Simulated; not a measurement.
# InPt: the effect of functional

InPt:

```
Pt In
1.0
     1.60327    0.92565    4.38560
    -1.60327    0.92565    4.38560
     0.00000   -1.85129    4.38560
Pt In
1 1
Direct
  0.00000 0.00000 0.00000
  0.50000 0.50000 0.50000
```

The cell comes from a database or a generator and needn't be the stable form of this composition.

The cell isn't the ideal one: volume scaled by 1.04.

Alike in all runs:

- Program: an electronic-structure code
- Task: single point
- Potentials or basis: built-in PAW
- k mesh: 10 × 10 × 10
- Occupations: fermi-dirac, width 0.05 eV
- Spin: no spin polarisation

One run gave: pressure -8.8 GPa. Which functional did it use?
A. PBEsol
B. r2SCAN
C. LDA

B.

```csv
functional,cutoff,pressure (GPa)
LDA,420 eV (not typed: the program's choice for these potentials),-14.2
PBEsol,420 eV (not typed: the program's choice for these potentials),-10.9
r2SCAN,500 eV (not typed: the program's choice for these potentials),-8.8
```

Caveats: the PAW data sets come from PBE, with cores solved anew for the run's functional, which leaves a small shift of forces and pressure.

Wall time of the runs with 2 atoms in the input: LDA single point, 1.6 s; PBEsol single point, 1.6 s; r2SCAN single point, 4.5 s. They ran on 2 threads of Intel Xeon Platinum 8488C (Sapphire Rapids). Each time covers all that its run computed. The hosts were shared, so the times are rough. The program was a development build.
